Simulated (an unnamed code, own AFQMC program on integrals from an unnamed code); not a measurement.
# Si2Ge3H10 (singlet): quantum Monte Carlo beside coupled cluster, def2-SVP

Aim: compute Si2Ge3H10 (singlet) with auxiliary-field quantum Monte Carlo on the same integrals as coupled cluster, and set the energies side by side.

Computed with the unnamed code, Gaussian basis, and an in-house AFQMC program on its integrals; all values are calculated. Level: def2-SVP, frozen cores.

Plan: CCSD(T) on RHF; PBE (unrestricted); CCSD(T) on RHF; r2SCAN (unrestricted); MP2 on RHF; PBE0 (unrestricted); PBE (unrestricted); r2SCAN (unrestricted); B3LYP (unrestricted); PBE0 (unrestricted); B3LYP (unrestricted); wB97M-V (unrestricted); B2PLYP (unrestricted); wB97M-V (unrestricted); B2PLYP (unrestricted); Phaseless AFQMC, CISD trial on RHF; UHF.

4 further runs of the same task are left out: 4 that didn't finish.

## 1. The system

The geometry is a PBE0/def2-SVP stationary point (not a proven minimum). No spin-orbit coupling is included. The filled d shell of Ge may be among the frozen orbitals whatever the setting's name suggests; the logs give the count.

15 atoms, charge 0, spin multiplicity 1.

Atoms are counted from 1 here; the program's logs count them from 0.

Bond lengths: Si1–Ge2 2.394 Å, Si1–Ge5 2.397 Å, Si1–H6 1.498 Å, Si1–H7 1.496 Å, Ge2–Si3 2.395 Å, Ge2–H8 1.543 Å, Ge2–H9 1.541 Å, Si3–Ge4 2.399 Å, Si3–H10 1.496 Å, Si3–H11 1.498 Å, Ge4–Ge5 2.448 Å, Ge4–H12 1.542 Å, Ge4–H13 1.541 Å, Ge5–H14 1.541 Å, Ge5–H15 1.542 Å. Angles: Ge2–Si1–Ge5 104.3°, Ge2–Si1–H6 108.7°, Ge2–Si1–H7 113.2°, Ge5–Si1–H6 109.1°, Ge5–Si1–H7 112.6°, H6–Si1–H7 108.8°, Si1–Ge2–Si3 103.0°, Si1–Ge2–H8 109.5°, Si1–Ge2–H9 113.2°, Si3–Ge2–H8 109.5°, Si3–Ge2–H9 113.0°, H8–Ge2–H9 108.5°, Ge2–Si3–Ge4 104.8°, Ge2–Si3–H10 113.1°, Ge2–Si3–H11 108.7°, Ge4–Si3–H10 112.4°, Ge4–Si3–H11 109.1°, H10–Si3–H11 108.7° and more.

## 2. CCSD(T) on RHF

The input, in.yaml:

```yaml
crystal:
  periodic: [false, false, false]
  atoms:
    - {symbol: Si, position_ang: [-1.275381, -0.872829, 1.286001]}
    - {symbol: Ge, position_ang: [0.087409, -1.974031, -0.345677]}
    - {symbol: Si, position_ang: [1.822198, -0.376951, -0.763551]}
    - {symbol: Ge, position_ang: [0.715837, 1.751179, -0.723591]}
    - {symbol: Ge, position_ang: [-1.341223, 1.410209, 0.558858]}
    - {symbol: H, position_ang: [-0.586211, -0.944223, 2.614074]}
    - {symbol: H, position_ang: [-2.639159, -1.473865, 1.417868]}
    - {symbol: H, position_ang: [-0.731392, -2.195297, -1.634871]}
    - {symbol: H, position_ang: [0.624340, -3.336502, 0.132459]}
    - {symbol: H, position_ang: [2.544664, -0.619675, -2.051137]}
    - {symbol: H, position_ang: [2.809920, -0.436211, 0.360961]}
    - {symbol: H, position_ang: [0.365616, 2.201215, -2.156422]}
    - {symbol: H, position_ang: [1.602081, 2.836954, -0.082018]}
    - {symbol: H, position_ang: [-1.438523, 2.389795, 1.744702]}
    - {symbol: H, position_ang: [-2.560174, 1.640243, -0.357647]}
basis:
  gaussian: {orbitals: def2-SVP}
magnetization: {spin_polarized: false}
correlation: {method: ccsd_t, electrons: outside_noble_gas, hamiltonian_folder: ham}
```

The run is started by

```console
> dft run in.yaml --threads 1 --pin off --events-out ev --progress --plain --max-ram 24576MiB --backend cuda --devices 0, --max-vram 18GiB
```

Standard output:

```text
Functional definition: HF
  name "HF"
  cite "Fock, Z. Phys. 61, 126 (1930) doi:10.1007/BF01340294"
  parent pbe
  exchange = exact_x
  correlation = 0
1796 factors; integrals over basis functions are off by at most 1.5e-3 eV
mean field evaluation 1: about -185275.8337 eV, gradient 1.9e1 eV
mean field evaluation 2: about -185275.8357 eV, gradient 1.9e1 eV
mean field evaluation 4: about -185277.8657 eV, gradient 3.5e0 eV
mean field evaluation 8: about -185277.8957 eV, gradient 8.0e-5 eV
mean field evaluation 16: about -185277.8949 eV, gradient 1.2e-1 eV
mean field -185277.89565291 eV, -6808.8370793762 hartree, gradient 2.5e-6 eV, S^2 0.000000; 0 other end points of the search recorded, 0 dependent functions left out
52 core orbitals not correlated: weight in the atoms' cores, before any rotation towards them, 0.999 or more for the frozen orbitals, at most 0.000 for the correlated occupied ones
reference -185277.89565291 eV, -6808.8370793762 hartree; 15, 15 occupied and 115, 115 virtual orbitals, 1796 factors
second order -13.21816584 eV of doubles, -0.00000000 eV of singles
cycle   1  -15.03995905 eV  change    -1.8e0 eV  update   1.1e-1
cycle   2  -15.70302868 eV  change   -6.6e-1 eV  update   3.6e-2
cycle   3  -15.75115137 eV  change   -4.8e-2 eV  update   1.0e-2
cycle   4  -15.74603128 eV  change    5.1e-3 eV  update   3.3e-3
cycle   5  -15.74454190 eV  change    1.5e-3 eV  update   8.9e-4
cycle   6  -15.74426049 eV  change    2.8e-4 eV  update   2.6e-4
cycle   7  -15.74423643 eV  change    2.4e-5 eV  update   7.3e-5
cycle   8  -15.74425261 eV  change   -1.6e-5 eV  update   2.3e-5
perturbative correction -0.51865006 eV, -0.0190600383 hartree
Total energy: -185294.15855559 eV, -6809.4347300262 hartree
```

It took 11 s on 1 × NVIDIA H100 80GB HBM3 with 1 thread of AMD EPYC 7R13 (Zen 3), shared host; peak host memory 0.78 GiB.

From the report: correlation -16.2629 eV; T1 0.013; largest double amplitude 0.03.

This run also writes the integrals to the folder ham.

## 3. PBE (unrestricted)

Changes to in.yaml since step 2:

```diff
@@ -20,3 +20,4 @@
   gaussian: {orbitals: def2-SVP}
-magnetization: {spin_polarized: false}
-correlation: {method: ccsd_t, electrons: outside_noble_gas, hamiltonian_folder: ham}
+magnetization: {spin_polarized: true, initial_magnetization: 0}
+hamiltonian: {xc: {name: PBE}}
+output: {orbitals: {seedname: orbitals}}
```

The run is started by

```console
> dft run in.yaml --threads 1 --pin off --events-out ev --progress --plain --max-ram 8192MiB --backend cpu
```

Standard output:

```text
Functional definition: PBE
  name "PBE"
  cite "Perdew, Burke & Ernzerhof, Phys. Rev. Lett. 77, 3865 (1996) doi:10.1103/PhysRevLett.77.3865"
  parent pbe
  parameter kappa = 0.804
  parameter beta = 0.06672455060314922
  exchange = pbe_x(kappa = kappa, mu = beta*pi^2/3)
  correlation = pbe_c(beta = beta)
2025 factors; their error is unknown
mean field evaluation 1: about -185411.0689 eV, gradient 2.5e1 eV
mean field evaluation 2: about -185411.7552 eV, gradient 2.7e1 eV
mean field evaluation 4: about -185413.2065 eV, gradient 1.0e0 eV
mean field evaluation 8: about -185413.0517 eV, gradient 9.3e-2 eV
mean field -185413.05173401 eV, -6813.8039737446 hartree, gradient 5.4e-5 eV, S^2 0.000000; 0 other end points of the search recorded, 0 dependent functions left out
reference -185413.05178310 eV, -6813.8039755486 hartree; 67, 67 occupied and 115, 115 virtual orbitals, 2025 factors
Total energy: -185413.05178310 eV, -6813.8039755486 hartree
```

It took 14 s on 1 thread of AMD EPYC 7R13 (Zen 3), shared host; peak memory 0.72 GiB.

From the report: ⟨S²⟩ of the determinant 0.000 (pure singlet: 0.00).

## 4. CCSD(T) on RHF

Changes to in.yaml since step 3:

```diff
@@ -19,5 +19,4 @@
 basis:
-  gaussian: {orbitals: def2-SVP}
-magnetization: {spin_polarized: true, initial_magnetization: 0}
-hamiltonian: {xc: {name: PBE}}
-output: {orbitals: {seedname: orbitals}}
+  gaussian: {orbitals: def2-TZVPP}
+magnetization: {spin_polarized: false}
+correlation: {method: ccsd_t, electrons: outside_noble_gas}
```

The run is started by

```console
> dft run in.yaml --threads 1 --pin off --events-out ev --progress --plain --max-ram 24576MiB --backend cuda --devices 0, --max-vram 18GiB
```

Standard output (excerpt; [...] marks lines left out):

```text
Functional definition: HF
  name "HF"
  cite "Fock, Z. Phys. 61, 126 (1930) doi:10.1007/BF01340294"
  parent pbe
[...]
2204 factors; integrals over basis functions are off by at most 1.1e-3 eV
[...]
mean field -185305.01627717 eV, -6809.8337439348 hartree, gradient 8.3e-6 eV, S^2 0.000000; 0 other end points of the search recorded, 0 dependent functions left out
52 core orbitals not correlated: weight in the atoms' cores, before any rotation towards them, 0.999 or more for the frozen orbitals, at most 0.000 for the correlated occupied ones
reference -185305.01627717 eV, -6809.8337439348 hartree; 15, 15 occupied and 301, 301 virtual orbitals, 2204 factors
second order -16.38752198 eV of doubles, -0.00000000 eV of singles
cycle   1  -18.15339594 eV  change    -1.8e0 eV  update   1.1e-1
[...]
cycle   9  -18.88447390 eV  change   -7.7e-7 eV  update   1.2e-5
perturbative correction -0.76673880 eV, -0.0281771311 hartree
Total energy: -185324.66748987 eV, -6810.5559126814 hartree
```

Wall time 17 s (1 × NVIDIA H100 80GB HBM3 with 1 thread of AMD EPYC 7R13 (Zen 3), shared host); peak host memory 0.85 GiB.

From the report: correlation -19.6512 eV; T1 0.014; largest double amplitude 0.02.

## 5. r2SCAN (unrestricted)

Changes to in.yaml since step 4:

```diff
@@ -19,4 +19,4 @@
 basis:
-  gaussian: {orbitals: def2-TZVPP}
-magnetization: {spin_polarized: false}
-correlation: {method: ccsd_t, electrons: outside_noble_gas}
+  gaussian: {orbitals: def2-SVP}
+magnetization: {spin_polarized: true, initial_magnetization: 0}
+hamiltonian: {xc: {name: r2SCAN}}
```

The run is started by

```console
> dft run in.yaml --threads 1 --pin off --events-out ev --progress --plain --max-ram 8192MiB --backend cpu
```

Standard output:

```text
Functional definition: r2SCAN
  name "r2SCAN"
  cite "Furness, Kaplan, Ning, Perdew & Sun, J. Phys. Chem. Lett. 11, 8208 (2020) doi:10.1021/acs.jpclett.0c02405"
  cite "Furness, Kaplan, Ning, Perdew & Sun, J. Phys. Chem. Lett. 11, 9248 (2020) doi:10.1021/acs.jpclett.0c03077"
  parent r2scan
  parameter k0 = 0.174
  parameter k1 = 0.065
  parameter a1 = 4.9479
  exchange = r2scan_x(k0 = k0, k1 = k1, a1 = a1)
  correlation = r2scan_c
2025 factors; their error is unknown
mean field evaluation 1: about -185444.8087 eV, gradient 1.9e1 eV
mean field evaluation 2: about -185445.3502 eV, gradient 1.8e1 eV
mean field evaluation 4: about -185445.9726 eV, gradient 6.7e-1 eV
mean field evaluation 8: about -185445.8232 eV, gradient 8.1e-2 eV
mean field -185445.82319763 eV, -6815.0083028191 hartree, gradient 4.8e-5 eV, S^2 0.000000; 0 other end points of the search recorded, 0 dependent functions left out
reference -185445.82321375 eV, -6815.0083034116 hartree; 67, 67 occupied and 115, 115 virtual orbitals, 2025 factors
Total energy: -185445.82321375 eV, -6815.0083034116 hartree
```

Wall time 28 s (1 thread of AMD EPYC 7R13 (Zen 3), shared host); peak memory 0.72 GiB.

From the report: ⟨S²⟩ of the determinant 0.000 (pure singlet: 0.00).

## 6. MP2 on RHF

Changes to in.yaml since step 5:

```diff
@@ -19,4 +19,4 @@
 basis:
-  gaussian: {orbitals: def2-SVP}
-magnetization: {spin_polarized: true, initial_magnetization: 0}
-hamiltonian: {xc: {name: r2SCAN}}
+  gaussian: {orbitals: "def2-QZVPP.json"}
+magnetization: {spin_polarized: false}
+correlation: {method: mp2, electrons: outside_noble_gas}
```

The run is started by

```console
> dft run in.yaml --threads 1 --pin off --events-out ev --progress --plain --max-ram 24576MiB --backend cuda --devices 0, --max-vram 18GiB
```

Standard output:

```text
Functional definition: HF
  name "HF"
  cite "Fock, Z. Phys. 61, 126 (1930) doi:10.1007/BF01340294"
  parent pbe
  exchange = exact_x
  correlation = 0
4364 factors; integrals over basis functions are off by at most 8.3e-4 eV
mean field evaluation 1: about -185306.1991 eV, gradient 2.0e1 eV
mean field evaluation 2: about -185306.3287 eV, gradient 2.0e1 eV
mean field evaluation 4: about -185308.8585 eV, gradient 4.9e0 eV
mean field evaluation 8: about -185308.8938 eV, gradient 1.6e-1 eV
mean field -185308.89391904 eV, -6809.9762446450 hartree, gradient 2.9e-6 eV, S^2 0.000000; 0 other end points of the search recorded, 0 dependent functions left out
52 core orbitals not correlated: weight in the atoms' cores, before any rotation towards them, 0.999 or more for the frozen orbitals, at most 0.000 for the correlated occupied ones
reference -185308.89391904 eV, -6809.9762446450 hartree; 15, 15 occupied and 640, 640 virtual orbitals, 4364 factors
second order -17.50759340 eV of doubles, -0.00000000 eV of singles
Total energy: -185326.40151244 eV, -6810.6196368354 hartree
```

Wall time 23 s (1 × NVIDIA H100 80GB HBM3 with 1 thread of AMD EPYC 7R13 (Zen 3), shared host); peak host memory 1.3 GiB.

## 7. PBE0 (unrestricted)

Changes to in.yaml since step 6:

```diff
@@ -19,4 +19,5 @@
 basis:
-  gaussian: {orbitals: "def2-QZVPP.json"}
-magnetization: {spin_polarized: false}
-correlation: {method: mp2, electrons: outside_noble_gas}
+  gaussian: {orbitals: def2-SVP}
+magnetization: {spin_polarized: true, initial_magnetization: 0}
+hamiltonian: {xc: {name: PBE0}}
+output: {orbitals: {seedname: orbitals}}
```

The run is started by

```console
> dft run in.yaml --threads 1 --pin off --events-out ev --progress --plain --max-ram 8192MiB --backend cpu
```

Standard output:

```text
Functional definition: PBE0
  name "PBE0"
  cite "Adamo & Barone, J. Chem. Phys. 110, 6158 (1999) doi:10.1063/1.478522"
  cite "Perdew, Burke & Ernzerhof, Phys. Rev. Lett. 77, 3865 (1996) doi:10.1103/PhysRevLett.77.3865"
  parent pbe
  parameter a = 0.25
  parameter kappa = 0.804
  parameter beta = 0.06672455060314922
  exchange = (1 - a)*pbe_x(kappa = kappa, mu = beta*pi^2/3) + a*exact_x
  correlation = pbe_c(beta = beta)
1796 factors; integrals over basis functions are off by at most 1.5e-3 eV
mean field evaluation 1: about -185418.8476 eV, gradient 1.5e1 eV
mean field evaluation 2: about -185419.1494 eV, gradient 1.4e1 eV
mean field evaluation 4: about -185419.4990 eV, gradient 3.3e-1 eV
mean field evaluation 8: about -185419.5459 eV, gradient 3.7e-2 eV
mean field -185419.54595025 eV, -6814.0426317893 hartree, gradient 6.1e-5 eV, S^2 0.000000; 0 other end points of the search recorded, 0 dependent functions left out
reference -185419.54598724 eV, -6814.0426331486 hartree; 67, 67 occupied and 115, 115 virtual orbitals, 1796 factors
Total energy: -185419.54598724 eV, -6814.0426331486 hartree
```

Wall time 23 s (1 thread of AMD EPYC 7R13 (Zen 3), shared host); peak memory 0.92 GiB.

From the report: ⟨S²⟩ of the determinant 0.000 (pure singlet: 0.00).

## 8. PBE (unrestricted)

Changes to in.yaml since step 7:

```diff
@@ -19,5 +19,5 @@
 basis:
-  gaussian: {orbitals: def2-SVP}
+  gaussian: {orbitals: def2-TZVP}
 magnetization: {spin_polarized: true, initial_magnetization: 0}
-hamiltonian: {xc: {name: PBE0}}
+hamiltonian: {xc: {name: PBE}}
 output: {orbitals: {seedname: orbitals}}
```

The run is started by

```console
> dft run in.yaml --threads 1 --pin off --events-out ev --progress --plain --max-ram 24576MiB --backend cuda --devices 0, --max-vram 18GiB
```

Standard output:

```text
Functional definition: PBE
  name "PBE"
  cite "Perdew, Burke & Ernzerhof, Phys. Rev. Lett. 77, 3865 (1996) doi:10.1103/PhysRevLett.77.3865"
  parent pbe
  parameter kappa = 0.804
  parameter beta = 0.06672455060314922
  exchange = pbe_x(kappa = kappa, mu = beta*pi^2/3)
  correlation = pbe_c(beta = beta)
2018 factors; their error is unknown
mean field evaluation 1: about -185437.3651 eV, gradient 3.1e1 eV
mean field evaluation 2: about -185437.9379 eV, gradient 3.6e1 eV
mean field evaluation 4: about -185440.0701 eV, gradient 1.2e0 eV
mean field evaluation 8: about -185440.0294 eV, gradient 9.1e-2 eV
mean field evaluation 16: about -185440.0295 eV, gradient 2.2e-5 eV
mean field -185440.02946148 eV, -6814.7953869428 hartree, gradient 2.2e-5 eV, S^2 0.000000; 0 other end points of the search recorded, 0 dependent functions left out
reference -185440.02952225 eV, -6814.7953891763 hartree; 67, 67 occupied and 211, 211 virtual orbitals, 2018 factors
Total energy: -185440.02952225 eV, -6814.7953891763 hartree
```

Wall time 12 s (1 × NVIDIA H100 80GB HBM3 with 1 thread of AMD EPYC 7R13 (Zen 3), shared host); peak host memory 0.88 GiB.

From the report: ⟨S²⟩ of the determinant 0.000 (pure singlet: 0.00).

## 9. r2SCAN (unrestricted)

Changes to in.yaml since step 8:

```diff
@@ -21,3 +21,2 @@
 magnetization: {spin_polarized: true, initial_magnetization: 0}
-hamiltonian: {xc: {name: PBE}}
-output: {orbitals: {seedname: orbitals}}
+hamiltonian: {xc: {name: r2SCAN}}
```

Launched as before.

Standard output:

```text
Functional definition: r2SCAN
  name "r2SCAN"
  cite "Furness, Kaplan, Ning, Perdew & Sun, J. Phys. Chem. Lett. 11, 8208 (2020) doi:10.1021/acs.jpclett.0c02405"
  cite "Furness, Kaplan, Ning, Perdew & Sun, J. Phys. Chem. Lett. 11, 9248 (2020) doi:10.1021/acs.jpclett.0c03077"
  parent r2scan
  parameter k0 = 0.174
  parameter k1 = 0.065
  parameter a1 = 4.9479
  exchange = r2scan_x(k0 = k0, k1 = k1, a1 = a1)
  correlation = r2scan_c
2018 factors; their error is unknown
mean field evaluation 1: about -185470.7621 eV, gradient 2.3e1 eV
mean field evaluation 2: about -185471.3481 eV, gradient 2.4e1 eV
mean field evaluation 4: about -185472.2913 eV, gradient 7.7e-1 eV
mean field evaluation 8: about -185472.2562 eV, gradient 6.1e-2 eV
mean field -185472.25620057 eV, -6815.9796977605 hartree, gradient 6.5e-5 eV, S^2 0.000000; 0 other end points of the search recorded, 0 dependent functions left out
reference -185472.25622117 eV, -6815.9796985176 hartree; 67, 67 occupied and 211, 211 virtual orbitals, 2018 factors
Total energy: -185472.25622117 eV, -6815.9796985176 hartree
```

Wall time 12 s (1 × NVIDIA H100 80GB HBM3 with 1 thread of AMD EPYC 7R13 (Zen 3), shared host); peak host memory 0.96 GiB.

From the report: ⟨S²⟩ of the determinant 0.000 (pure singlet: 0.00).

## 10. B3LYP (unrestricted)

Changes to in.yaml since step 9:

```diff
@@ -19,4 +19,4 @@
 basis:
-  gaussian: {orbitals: def2-TZVP}
+  gaussian: {orbitals: def2-SVP}
 magnetization: {spin_polarized: true, initial_magnetization: 0}
-hamiltonian: {xc: {name: r2SCAN}}
+hamiltonian: {xc: {name: B3LYP}}
```

The run is started by

```console
> dft run in.yaml --threads 1 --pin off --events-out ev --progress --plain --max-ram 8192MiB --backend cpu
```

Standard output (excerpt; [...] marks lines left out):

```text
Functional definition: B3LYP
  name "B3LYP"
  cite "Stephens, Devlin, Chabalowski & Frisch, J. Phys. Chem. 98, 11623 (1994) doi:10.1021/j100096a001"
  cite "Becke, Phys. Rev. A 38, 3098 (1988) doi:10.1103/PhysRevA.38.3098"
  cite "Lee, Yang & Parr, Phys. Rev. B 37, 785 (1988) doi:10.1103/PhysRevB.37.785"
  cite "Vosko, Wilk & Nusair, Can. J. Phys. 58, 1200 (1980) doi:10.1139/p80-159"
[...]
1796 factors; integrals over basis functions are off by at most 1.5e-3 eV
[...]
mean field -185452.35065989 eV, -6815.2481826329 hartree, gradient 6.4e-5 eV, S^2 0.000000; 0 other end points of the search recorded, 0 dependent functions left out
reference -185452.35101619 eV, -6815.2481957265 hartree; 67, 67 occupied and 115, 115 virtual orbitals, 1796 factors
Total energy: -185452.35101619 eV, -6815.2481957265 hartree
```

Wall time 23 s (1 thread of AMD EPYC 7R13 (Zen 3), shared host); peak memory 0.92 GiB.

From the report: ⟨S²⟩ of the determinant 0.000 (pure singlet: 0.00).

## 11. PBE0 (unrestricted)

Changes to in.yaml since step 10:

```diff
@@ -19,4 +19,5 @@
 basis:
-  gaussian: {orbitals: def2-SVP}
+  gaussian: {orbitals: def2-TZVP}
 magnetization: {spin_polarized: true, initial_magnetization: 0}
-hamiltonian: {xc: {name: B3LYP}}
+hamiltonian: {xc: {name: PBE0}}
+output: {orbitals: {seedname: orbitals}}
```

The run is started by

```console
> dft run in.yaml --threads 1 --pin off --events-out ev --progress --plain --max-ram 24576MiB --backend cuda --devices 0, --max-vram 18GiB
```

Standard output:

```text
Functional definition: PBE0
  name "PBE0"
  cite "Adamo & Barone, J. Chem. Phys. 110, 6158 (1999) doi:10.1063/1.478522"
  cite "Perdew, Burke & Ernzerhof, Phys. Rev. Lett. 77, 3865 (1996) doi:10.1103/PhysRevLett.77.3865"
  parent pbe
  parameter a = 0.25
  parameter kappa = 0.804
  parameter beta = 0.06672455060314922
  exchange = (1 - a)*pbe_x(kappa = kappa, mu = beta*pi^2/3) + a*exact_x
  correlation = pbe_c(beta = beta)
2179 factors; their error is unknown
mean field evaluation 1: about -185444.5963 eV, gradient 1.9e1 eV
mean field evaluation 2: about -185444.9437 eV, gradient 1.9e1 eV
mean field evaluation 4: about -185445.4913 eV, gradient 3.9e-1 eV
mean field evaluation 8: about -185445.4873 eV, gradient 2.9e-2 eV
mean field evaluation 16: about -185446.3606 eV, gradient 2.5e-5 eV
mean field -185446.36056743 eV, -6815.0280507951 hartree, gradient 2.5e-5 eV, S^2 0.000000; 0 other end points of the search recorded, 0 dependent functions left out
reference -185446.36061360 eV, -6815.0280524917 hartree; 67, 67 occupied and 211, 211 virtual orbitals, 2179 factors
Total energy: -185446.36061360 eV, -6815.0280524917 hartree
```

It took 15 s on 1 × NVIDIA H100 80GB HBM3 with 1 thread of AMD EPYC 7R13 (Zen 3), shared host; peak host memory 0.89 GiB.

From the report: ⟨S²⟩ of the determinant 0.000 (pure singlet: 0.00).

## 12. B3LYP (unrestricted)

Changes to in.yaml since step 11:

```diff
@@ -21,3 +21,2 @@
 magnetization: {spin_polarized: true, initial_magnetization: 0}
-hamiltonian: {xc: {name: PBE0}}
-output: {orbitals: {seedname: orbitals}}
+hamiltonian: {xc: {name: B3LYP}}
```

Launched as before.

Standard output (excerpt; [...] marks lines left out):

```text
Functional definition: B3LYP
  name "B3LYP"
  cite "Stephens, Devlin, Chabalowski & Frisch, J. Phys. Chem. 98, 11623 (1994) doi:10.1021/j100096a001"
  cite "Becke, Phys. Rev. A 38, 3098 (1988) doi:10.1103/PhysRevA.38.3098"
  cite "Lee, Yang & Parr, Phys. Rev. B 37, 785 (1988) doi:10.1103/PhysRevB.37.785"
  cite "Vosko, Wilk & Nusair, Can. J. Phys. 58, 1200 (1980) doi:10.1139/p80-159"
[...]
2129 factors; their error is unknown
[...]
mean field -185479.41937583 eV, -6816.2429395958 hartree, gradient 1.5e-5 eV, S^2 0.000000; 0 other end points of the search recorded, 0 dependent functions left out
reference -185479.41975517 eV, -6816.2429535362 hartree; 67, 67 occupied and 211, 211 virtual orbitals, 2129 factors
Total energy: -185479.41975517 eV, -6816.2429535362 hartree
```

Wall time 10 s (1 × NVIDIA H100 80GB HBM3 with 1 thread of AMD EPYC 7R13 (Zen 3), shared host); peak host memory 0.89 GiB.

From the report: ⟨S²⟩ of the determinant 0.000 (pure singlet: 0.00).

(Part 1 of 2 ends here.)
